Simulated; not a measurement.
# Si: C on a Si site, part 3 of 4

Aim: put C on a Si site into a supercell of Si (C2/m host), relax it, and see where its spin, its levels and any extra charge sit.

DFT PBE, scalar-relativistic, plane waves, PAW.

## 4. The neutral defect

The input, input.yaml:

```yaml
crystal:
  lattice:
    - [-1.0e-06, -7.691861, 0.0]
    - [6.1674, 1.922965, 6.288814]
    - [-7.661131, 1.922965, 6.288814]
  atoms:
    - { symbol: C, position: [0.2189842228, 0.4993142042, 0.3764992658], spin: 0.2 }
    - { symbol: Si, position: [0.4678579908, 0.9952456395, 0.8861885771] }
    - { symbol: Si, position: [0.7172792498, 0.4933274163, 0.3821966769] }
    - { symbol: Si, position: [0.9686913034, 0.9906029759, 0.8827100982] }
    - { symbol: Si, position: [0.0352405361, 0.0058629356, 0.1224687633] }
    - { symbol: Si, position: [0.2710456528, 0.5034336176, 0.5776855248], spin: 0.2 }
    - { symbol: Si, position: [0.5353932628, 0.0194373546, 0.1281829367] }
    - { symbol: Si, position: [0.781615301, 0.5107121762, 0.6187945015] }
    - { symbol: Si, position: [0.1643079212, 0.8817076937, 0.7700783458] }
    - { symbol: Si, position: [0.6606448406, 0.8846309965, 0.7695684868] }
    - { symbol: Si, position: [0.3913268523, 0.4004774822, 0.2843395015], spin: 0.2 }
    - { symbol: Si, position: [0.951315172, 0.4022407534, 0.2805845738], spin: 0.2 }
    - { symbol: Si, position: [0.0919237593, 0.6115280375, 0.7188811613] }
    - { symbol: Si, position: [0.5733095906, 0.6118849921, 0.7229207628] }
    - { symbol: Si, position: [0.3336528937, 0.1200021608, 0.2443517035] }
    - { symbol: Si, position: [0.8497817519, 0.1235072848, 0.2400335083] }
    - { symbol: Si, position: [0.0159001696, 0.2392808609, 0.8083887639] }
    - { symbol: Si, position: [0.5082489183, 0.2420293094, 0.8110072416] }
    - { symbol: Si, position: [0.2583582661, 0.7127686533, 0.3216850333], spin: 0.2 }
    - { symbol: Si, position: [0.7630331883, 0.7411780225, 0.3149310056] }
    - { symbol: Si, position: [0.234399813, 0.2618276709, 0.6698681571] }
    - { symbol: Si, position: [0.7341884097, 0.2593358918, 0.6831389569] }
    - { symbol: Si, position: [0.4830160512, 0.76135893, 0.1890706521] }
    - { symbol: Si, position: [0.9896162031, 0.7546536153, 0.1876317041] }
    - { symbol: Si, position: [0.146945559, 0.0125358979, 0.5690511723] }
    - { symbol: Si, position: [0.6441984192, 0.0168075956, 0.5673804809] }
    - { symbol: Si, position: [0.3930852854, 0.5183113152, 0.0708710612] }
    - { symbol: Si, position: [0.8995927601, 0.5171070409, 0.0634508681] }
    - { symbol: Si, position: [0.1070955689, 0.4815759934, 0.9257655138] }
    - { symbol: Si, position: [0.5987682523, 0.4792487357, 0.9343090325] }
    - { symbol: Si, position: [0.3489066626, 0.9631534934, 0.4359465211] }
    - { symbol: Si, position: [0.855700432, 0.9805529239, 0.4361145508] }
magnetization:
  spin_polarized: true
basis:
  ecutwfc: 420
  fft_grid_basis: typed
kpoints:
  mp_grid: { grid: [2, 2, 1] }
hamiltonian:
  xc: pbe
  pseudopotentials: { kind: paw }
scf:
  occupations: { method: gaussian, width: 0.05 }
output:
  forces: true
  stress: false
  eigenvalues: true
  bader: true
  write_density: true
  volumetric_format: npy
  populations: true
```

Launch:

```sh
dft run input.yaml --threads 4 --pin off --max-ram 10240MiB --backend cpu --events-out ev --progress --plain --runs-dir out
```

The log of the run:

```text
Warning: RAYON_NUM_THREADS=4 ignored (pool sized by the plan → 4); use --threads N
Engine: dft, x86_64-unknown-linux-gnu
Pseudopotentials: kind: paw
Pseudopotential: C, paw, valence charge 4, recommended cutoff 420 eV (normal), C.paw
Pseudopotential: Si, paw, valence charge 4, recommended cutoff 420 eV (normal), Si.paw
Functional definition: PBE
  parameter kappa = 0.804
  parameter beta = 0.06672455060314922
  exchange = pbe_x(kappa = kappa, mu = beta*pi^2/3)
  correlation = pbe_c(beta = beta)
Crystal: 32 atoms, lattice volume = 668.923 Å³
Basis set: ecut = 420 eV, 13067 PW (Γ), exchange–correlation on 108×128×144 points (8 copies of the dense FFT grid, shifted against one another)
Bands: 97, of which v1, the nominal top of the filled ones, is band 64 counted from 1 (63 counted from 0)
Symmetry: 1 space group operations
Space group: P1 (ITA 1), of the structure as read, at distance tolerance 8.7e-5 Å
Magnetic group: BNS 1.1 (UNI 1), of the structure as read, at distance tolerance 8.7e-5 Å
k-points: 4
Non-local potential: C, projectors of the file, l = 0: 2, l = 1: 2, l = 2: 1
Non-local potential: Si, projectors of the file, l = 0: 2, l = 1: 2, l = 2: 2
PAW form: soft (Blöchl's): semilocal exchange-correlation on the pseudo side does not see the compensation charge
PAW one-centre angular grid: C, 110 points (default); XC on 64 Gauss nodes
PAW one-centre angular grid: Si, 110 points (default); XC on 64 Gauss nodes
Initial density: superposition of atomic densities (chi_scale 0.1, normalization cell, long waves kept (reshape's long-wave potential 0.19 eV rms))
Starting moments: Σ|m| = 1 μB on 5 of 32 sites
Initial wavefunctions: pseudopotential atomic-orbital guess
Functional: x = pbe(κ = 0.804, μ = 0.2195149727645171), c = pbe(β = 0.06672455060314922)
SCF iter   1: F=—  HF=-19960.516960 eV  |F-HF|=—  |Δ(HF+E_count)|=         —  Δρ=2.31e-2 (↑2.29e-2 ↓2.31e-2)  dr2=1.78e1  dr2_m=2.73e-2  M=0.000 μB ∫|m|=0.219 μB  β_m=0.30  ethr=3.10e-3  ⟨swp⟩=6.6  Hψ=3798  notcnv=0  defer=48
preconditioner: auto → Resta (q_TF=auto, 2.071 Å⁻¹)  ε∞=5.2  [insulator: Δε(μ)=0.435 eV  Ē_g=7.964 eV  σ=0.050 eV  W_gap=1.00  n_scr=106 (ndim 8)  ℏωp=16.2 eV  f_vac=0.000  D(μ)=0.00/eV (n_scr^D=0)  ε∞_Penn≈5.2]
spin=Collinear: Resta preconditioning applied to the charge; magnetization (m = ρ↑ − ρ↓) channel mixes plain (no charge-response kernel on spin).
SCF iter   2: F=—  HF=-19958.425560 eV  |F-HF|=—  |Δ(HF+E_count)|=    2.09e0  Δρ=1.69e-2 (↑1.68e-2 ↓1.69e-2)  dr2=9.24e0  dr2_m=1.44e-2  M=0.000 μB ∫|m|=0.176 μB  β_m=0.30  ethr=3.10e-3  ⟨swp⟩=1.2  Hψ=898  notcnv=0  defer=96
SCF iter   3: F=—  HF=-19956.429961 eV  |F-HF|=—  |Δ(HF+E_count)|=    2.00e0  Δρ=3.70e-3 (↑3.26e-3 ↓3.70e-3)  dr2=7.28e-1  dr2_m=7.34e-3  M=0.005 μB ∫|m|=0.144 μB  β_m=0.30  ethr=3.10e-3  ⟨swp⟩=3.5  Hψ=1377  notcnv=0  defer=135
SCF iter   4: F=—  HF=-19956.356377 eV  |F-HF|=—  |Δ(HF+E_count)|=   7.36e-2  Δρ=2.40e-3 (↑2.13e-3 ↓2.40e-3)  dr2=2.14e-1  dr2_m=3.83e-3  M=0.031 μB ∫|m|=0.116 μB  β_m=0.30  ethr=5.69e-4  ⟨swp⟩=2.2  Hψ=871  notcnv=0  defer=224
SCF iter   5: F=—  HF=-19956.365183 eV  |F-HF|=—  |Δ(HF+E_count)|=   8.81e-3  Δρ=1.02e-3 (↑1.02e-3 ↓1.00e-3)  dr2=3.12e-2  dr2_m=2.05e-3  M=0.043 μB ∫|m|=0.098 μB  β_m=0.30  ethr=1.67e-4  ⟨swp⟩=2.9  Hψ=910  notcnv=0  defer=224
SCF iter   6: F=—  HF=-19956.383450 eV  |F-HF|=—  |Δ(HF+E_count)|=   1.83e-2  Δρ=7.54e-4 (↑6.73e-4 ↓7.54e-4)  dr2=1.23e-2  dr2_m=1.19e-3  M=0.031 μB ∫|m|=0.079 μB  β_m=0.30  ethr=2.43e-5  ⟨swp⟩=2.0  Hψ=848  notcnv=0  defer=224
SCF iter   7: F=—  HF=-19956.392537 eV  |F-HF|=—  |Δ(HF+E_count)|=   9.09e-3  Δρ=4.34e-4 (↑4.34e-4 ↓3.66e-4)  dr2=5.14e-3  dr2_m=6.71e-4  M=0.030 μB ∫|m|=0.067 μB  β_m=0.30  ethr=9.63e-6  ⟨swp⟩=2.0  Hψ=1066  notcnv=0  defer=224
Mixer restart at iter 7: flushing history
spin-set hold released at iteration 7 (site moments contracting): the magnetisation degrees of freedom join the quasi-Newton model from the next iteration; the mixer history was flushed
SCF iter   8: F=—  HF=-19956.392891 eV  |F-HF|=—  |Δ(HF+E_count)|=   3.53e-4  Δρ=3.06e-4 (↑3.06e-4 ↓2.79e-4)  dr2=1.79e-3  dr2_m=3.90e-4  M=0.024 μB ∫|m|=0.056 μB  β_m=0.56  ethr=4.01e-6  ⟨swp⟩=1.2  Hψ=589  notcnv=0  defer=224
SCF iter   9: F=—  HF=-19956.394208 eV  |F-HF|=—  |Δ(HF+E_count)|=   1.32e-3  Δρ=1.01e-4 (↑1.01e-4 ↓9.68e-5)  dr2=1.44e-4  dr2_m=4.27e-5  M=0.012 μB ∫|m|=0.027 μB  β_m=0.76  ethr=1.40e-6  ⟨swp⟩=2.0  Hψ=1006  notcnv=0  defer=224
SCF iter  10: F=—  HF=-19956.394584 eV  |F-HF|=—  |Δ(HF+E_count)|=   3.76e-4  Δρ=3.17e-5 (↑2.48e-5 ↓3.17e-5)  dr2=3.50e-5  dr2_m=1.84e-6  M=0.005 μB ∫|m|=0.011 μB  β_m=0.80  ethr=1.13e-7  ⟨swp⟩=2.1  Hψ=1067  notcnv=0  defer=224
SCF iter  11: F=—  HF=-19956.394552 eV  |F-HF|=—  |Δ(HF+E_count)|=   3.16e-5  Δρ=1.36e-5 (↑1.29e-5 ↓1.36e-5)  dr2=7.37e-6  dr2_m=3.17e-7  M=0.002 μB ∫|m|=0.005 μB  β_m=0.82  ethr=2.74e-8  ⟨swp⟩=2.0  Hψ=1290  notcnv=0  defer=224
SCF iter  12: F=—  HF=-19956.394556 eV  |F-HF|=—  |Δ(HF+E_count)|=   3.92e-6  Δρ=7.21e-6 (↑7.21e-6 ↓4.43e-6)  dr2=9.73e-7  dr2_m=1.07e-7  M=0.001 μB ∫|m|=0.003 μB  β_m=0.85  ethr=5.76e-9  ⟨swp⟩=2.0  Hψ=1063  notcnv=0  defer=224
SCF iter  13: F=—  HF=-19956.394557 eV  |F-HF|=—  |Δ(HF+E_count)|=   6.35e-7  Δρ=1.94e-6 (↑1.83e-6 ↓1.94e-6)  dr2=7.16e-8  dr2_m=1.64e-8  M=0.000 μB ∫|m|=0.001 μB  β_m=0.85  ethr=7.81e-11  ⟨swp⟩=14.0  Hψ=5525  notcnv=0
SCF iter  14: F=—  HF=-19956.394557 eV  |F-HF|=—  |Δ(HF+E_count)|=   7.70e-8  Δρ=8.47e-7 (↑8.47e-7 ↓8.30e-7)  dr2=4.41e-9  dr2_m=3.95e-9  M=0.000 μB ∫|m|=0.001 μB  β_m=0.93  ethr=5.60e-11  ⟨swp⟩=4.0  Hψ=2211  notcnv=0
SCF iter  15: F=—  HF=-19956.394557 eV  |F-HF|=—  |Δ(HF+E_count)|=   2.23e-8  Δρ=3.52e-7 (↑3.43e-7 ↓3.52e-7)  dr2=1.15e-9  dr2_m=6.82e-10  M=0.000 μB ∫|m|=0.000 μB  β_m=0.96  ethr=3.44e-12  ⟨swp⟩=3.1  Hψ=1914  notcnv=0
SCF iter  16: F=-19956.394557 eV  HF=-19956.394557 eV  |F-HF|=1.67e-10  |Δ(HF+E_count)|=   4.50e-9  Δρ=1.37e-7 (↑1.37e-7 ↓1.17e-7)  dr2=1.31e-10  dr2_m=9.16e-11  M=0.000 μB ∫|m|=0.000 μB  ethr=1.00e-12  ⟨swp⟩=3.0  Hψ=1831  notcnv=0
SCF 1 converged in 16 iterations: F = -19956.394557 eV  dr2 = 1.31e-10
WARN: the starting moments were not kept: the SCF closed with an absolute magnetisation of 1.1e-4 μB, where they sum to 1 μB in size (5 sites). That is at most 0.1 of that sum. Measured as dr2_m measures the in/out step, that magnetisation stands 1.5e-10 eV from none, at or under the dr2_threshold of 1.0e-7 eV: it is no larger than a step whose dr2_m would equal this threshold. The system may hold no moment; this SCF shows only that its start led to no more than that. To try another start: raise the starting moments (crystal.atoms[].spin, magnetization.per_species, magnetization.initial_magnetization, or on a non-collinear deck that types none of these the spinor_matrix: blocks that start its atoms; where the total moment is fixed, keep their sum and leave initial_magnetization as it is; typed ones take the place of any that the run laid by itself, positive ones on a crystal's lanthanoids without a Hubbard term where scf.initial_density.shell_occupations: [] is typed) or, if the notice of its spin-set hold's release reads "site moments contracting" or "site moments show no strong build", lengthen the hold (scf.mixing.spin_hold: { on: { confirm: 4 } }). Each may lead to a state that holds a moment. A second SCF, from the converged charge density, with the starting moments and any scf.initial_density.shell_occupations laid on it anew, would have followed, and was not run: the deck does not ask for one (magnetization.retry_lost_moments is false, the default). To let it run, set magnetization.retry_lost_moments: true and run the deck again, where that key's refused combinations let it; where memory then withholds it, that run's warning says so.
SCF converged after 16 iterations
Magnetization: 0.0000 μB (64.0000 up, 64.0000 down)
Absolute magnetization: 0.0001 μB (∫|ρ↑−ρ↓|, with the PAW one-centre terms)
Spin contamination: 0.0000 ħ² per cell (⟨S²⟩ above its minimum at these occupations)
Per-site moments (μB) at R_I (Å): [(3.0774727773003448e-6, 0.8213852237862861), (1.4086278472664994e-7, 0.973232865102565), (1.4655081188858423e-6, 0.9638383497435623), (1.051515573617579e-7, 0.9769856420675993), (3.905606709538158e-8, 0.9731370929379313), (2.4589067313467236e-7, 0.8213852237862861), (1.338046219496176e-6, 0.9855634754533315), (-3.251019089718857e-7, 0.9638383497435623), (9.778228006578618e-8, 0.9851017223561724), (4.216668778475085e-8, 0.9882241770991828), (1.6248292976349848e-6, 0.8571677542885452), (2.4406495919206918e-6, 0.8593536972860232), (-1.7083036206551275e-7, 0.9778414951018746), (4.6242547544203276e-7, 0.9835570845083917), (-1.4400507937203171e-7, 0.9802431524842652), (3.4433730678620764e-8, 0.9890224833202105), (-1.1029702943390778e-6, 0.9647973987085068), (-1.1964277748873333e-6, 0.9593769004753021), (-6.238008405296792e-7, 0.8260723987979828), (-1.3602382168075073e-6, 0.9613930359729055), (-1.923099416049453e-6, 0.9615037458577474), (-1.410964758657054e-6, 0.9627885110203814), (-3.437599431282004e-7, 0.9613930359729055), (-5.993888165671415e-7, 0.9619971075847467), (2.2314482809667917e-8, 0.9615037458577474), (-3.1025015133530957e-7, 0.9627885110203814), (-1.313998600549701e-6, 0.9685687070909093), (-1.4223089967466847e-6, 0.9619971075847467), (-3.5564285259412945e-7, 0.9647973987085068), (1.0045880575335054e-7, 0.9593769004753021), (1.1599156002680838e-7, 0.9634461735416776), (-2.977429202365428e-7, 0.962290979068543)]
Free energy (F): -19956.394557 eV
Harris-Foulkes:  -19956.394557 eV  (|F-HF|=1.67e-10)
Internal energy: -19956.386636 eV  (E = F + TS)
E sigma→0 (E₀):  -19956.390597 eV
Entropy (-TS):   -0.007921 eV (-0.248 meV/atom)
Fermi energy:    5.849465 eV
--- Per-component energies (eV) ---
  E_band       = 76.657189
  E_kinetic    = 1320.312354
  E_local      = -1269.303459  (includes V_loc(G=0)·N_el)
  E_nonlocal   = 822.553684
  E_hartree    = 390.147996
  E_xc         = -1749.452645
  E_vxc        = -1496.300236  (∫ρ·V_xc dr)
  E_paw        = -15992.747441  (= ΣΔE_a)
  E_vpaw       = -80.901399  (= ΣTr[D̂ρ^β])
  E_aug_tail   = 0.000196  (compensation charges beyond the density's cutoff)
  E_ewald      = -3477.897321
  E_smearing   = -0.007921  (= −TS)
  E_closure    = -0.000000  (closes the sum)
  Σ components = -19956.394557   (vs F -19956.394557, Δ=0.00e0)
--- Forces (eV/Å), atoms counted from 1 ---
  atom   1  C     -0.00087804    -0.01333571    -0.00040016
  atom   2  Si     0.00468212    -0.00032158     0.00999842
  atom   3  Si    -0.00085929    -0.00543181    -0.00152951
  atom   4  Si     0.00379444     0.00363487     0.00596475
  atom   5  Si     0.00388766     0.00106625    -0.00269687
  atom   6  Si     0.01354290    -0.00034861    -0.00697904
  atom   7  Si     0.00229224    -0.00346441    -0.00417152
  atom   8  Si     0.00355270    -0.00403714     0.00486110
  atom   9  Si    -0.00640119    -0.00036521    -0.00100725
  atom  10  Si     0.00019299    -0.00195419    -0.00801792
  atom  11  Si     0.00096796     0.00639759     0.01387898
  atom  12  Si     0.00125169     0.00930580     0.01084039
  atom  13  Si    -0.01153055     0.00287661    -0.00037521
  atom  14  Si    -0.01001189     0.00032474     0.00086343
  atom  15  Si    -0.00355472     0.00881461     0.00091380
  atom  16  Si    -0.00552096    -0.00630447     0.00421934
  atom  17  Si     0.00693073    -0.00126178     0.00898965
  atom  18  Si     0.00649787     0.00466719     0.00103429
  atom  19  Si    -0.00682775     0.00513629    -0.00027672
  atom  20  Si    -0.00058008     0.00272804     0.00533212
  atom  21  Si     0.00425508    -0.00111606    -0.00277944
  atom  22  Si    -0.00209234    -0.00194323    -0.00162121
  atom  23  Si     0.00145364    -0.00020287    -0.00483029
  atom  24  Si    -0.00125099    -0.00025195    -0.00270164
  atom  25  Si     0.00266916    -0.00100402    -0.00842550
  atom  26  Si     0.01065587    -0.00100560    -0.00290038
  atom  27  Si    -0.00048529     0.00418599     0.00113195
  atom  28  Si    -0.00160546    -0.00561022    -0.00071591
  atom  29  Si    -0.00392815     0.00328384    -0.00666094
  atom  30  Si     0.00172723    -0.00507569    -0.00386490
  atom  31  Si    -0.00284982    -0.00321020    -0.00371039
  atom  32  Si    -0.00997747     0.00382279    -0.00436496
  max |Σ_I F_I| component: 1.54e-6 eV/Å
--- Band table (eV; the first three rows and the last of 8) ---
  k-point 0 ↑: bands = ["-7.0631", "-5.9073", "-5.2834", "-4.8080", "-4.2071", "-4.0877", "-4.0025", "-3.8884", "-3.7983", "-3.7172", "-3.6861", "-3.3689", "-3.2611", "-3.2179", "-2.5045", "-2.3032", "-1.8817", "-1.8026", "-1.4561", "-1.0895", "-0.9793", "-0.8947", "-0.7932", "-0.6842", "-0.3883", "-0.2105", "0.0231", "0.3267", "0.5155", "0.9893", "1.3138", "1.5249", "1.5474", "1.7878", "2.0425", "2.1704", "2.2377", "2.3898", "2.4789", "2.5021", "2.7323", "2.7939", "2.9806", "3.0708", "3.1403", "3.1788", "3.2345", "3.3082", "3.4174", "3.5857", "3.6079", "3.7104", "3.8114", "3.8328", "4.1176", "4.2689", "4.3297", "4.6921", "4.7041", "5.0085", "5.0400", "5.1017", "5.5197", "5.8115", "5.8874", "6.3669", "6.4516", "6.5319", "6.9802", "7.1843", "7.2644", "7.3230", "7.3928", "7.5362", "7.6905", "7.7503", "7.9230", "8.0885", "8.1215", "8.2130", "8.2933", "8.5412", "8.6649", "8.6783", "8.7668", "8.8497", "8.9130", "8.9346", "8.9894", "9.0286", "9.1131", "9.1516", "9.1812", "9.2593", "9.4154", "9.4644", "9.5115"]
[... 3 lines left out ...]
--- Löwdin populations: 32 sites ---
  site symbol       q [e]    m [muB]
     0      C      4.7501     0.0000
     1     Si      3.9678     0.0000
     2     Si      3.9963     0.0000
     3     Si      3.9594     0.0000
     4     Si      3.9643     0.0000
     5     Si      3.6981     0.0000
     6     Si      3.9515     0.0000
     7     Si      3.9615    -0.0000
     8     Si      3.9497     0.0000
     9     Si      3.9482     0.0000
    10     Si      3.7175     0.0000
    11     Si      3.7085     0.0000
    12     Si      3.9686    -0.0000
    13     Si      3.9577     0.0000
    14     Si      3.9628     0.0000
    15     Si      3.9654     0.0000
    16     Si      3.9640    -0.0000
    17     Si      3.9629    -0.0000
    18     Si      3.7363    -0.0000
    19     Si      3.9863    -0.0000
    20     Si      4.0022    -0.0000
    21     Si      3.9817    -0.0000
    22     Si      3.9864     0.0000
    23     Si      3.9821     0.0000
    24     Si      3.9528     0.0000
    25     Si      3.9540    -0.0000
    26     Si      3.9696    -0.0000
    27     Si      3.9772    -0.0000
    28     Si      3.9557    -0.0000
    29     Si      3.9580     0.0000
    30     Si      3.9571     0.0000
    31     Si      3.9540    -0.0000
  spilling = 0.010096 (of n_electrons = 128.000000)
--- Bader charges: 32 sites ---
  site symbol  charge [e]  shift [e]    m [muB]
     0      C     -2.2661     0.0184     0.0000
     1     Si      0.0139     0.0024     0.0000
     2     Si      0.0109     0.0043     0.0000
     3     Si      0.0221     0.0017     0.0000
     4     Si      0.0204     0.0028     0.0000
     5     Si      0.6896     0.0065     0.0000
     6     Si      0.0203     0.0006     0.0000
     7     Si      0.0184     0.0023     0.0000
     8     Si      0.0258     0.0010     0.0000
     9     Si      0.0216     0.0004     0.0000
    10     Si      0.5812     0.0050     0.0000
    11     Si      0.5771     0.0044     0.0000
    12     Si      0.0205     0.0012     0.0000
    13     Si      0.0244     0.0004     0.0000
    14     Si      0.0220     0.0012     0.0000
    15     Si      0.0152     0.0005     0.0000
    16     Si     -0.0471     0.0030     0.0000
    17     Si     -0.0294     0.0011     0.0000
    18     Si      0.5608     0.0015     0.0000
    19     Si     -0.0681     0.0039     0.0000
    20     Si     -0.0692     0.0018     0.0000
    21     Si     -0.0748     0.0040     0.0000
    22     Si     -0.0547     0.0005     0.0000
    23     Si     -0.0513     0.0020     0.0000
    24     Si      0.0093     0.0011     0.0000
    25     Si      0.0034     0.0003     0.0000
    26     Si     -0.0049     0.0003     0.0000
    27     Si     -0.0182     0.0005     0.0000
    28     Si      0.0044     0.0001     0.0000
    29     Si      0.0052     0.0010     0.0000
    30     Si      0.0203     0.0002     0.0000
    31     Si     -0.0031     0.0012     0.0000
  estimated error of the sums over rays = 6.2e-4 e
```

It took 2.1 min on 4 threads of Intel Xeon Platinum 8488C (Sapphire Rapids), shared host; peak memory 1.9 GiB.

Density of the defect cell less that of the perfect one in a lattice plane of the grid's cell (edges 7.69 and 10.10 Å, at 0.503 of the third edge), which holds C and Si.

Ten even steps from '0' (-0.33 e/Å³) to '9' (1.57 e/Å³):
```
121111111111111111
111111111111111111
111111111111111111
111111111111111111
111111111111111111
111101011111111111
111112211111111111
111211121111111111
111100111111111111
111111111111111111
111243211111111111
112697211111111111
113796211211111111
112332111111111111
211111111111111111
211111221111111111
111111211111111111
111111111111111111
111111111111111111
111111111111111111
```
Columns run along the first of these edges and rows up along the second, over one cell in 18 and 20 even steps from the bottom left corner. Atoms in the plane (fractional): C at (0.22, 0.38), Si at (0.72, 0.38), Si at (0.27, 0.58), Si at (0.78, 0.62), Si at (0.39, 0.07), Si at (0.90, 0.06).

(Part 3 of 4 ends here.)
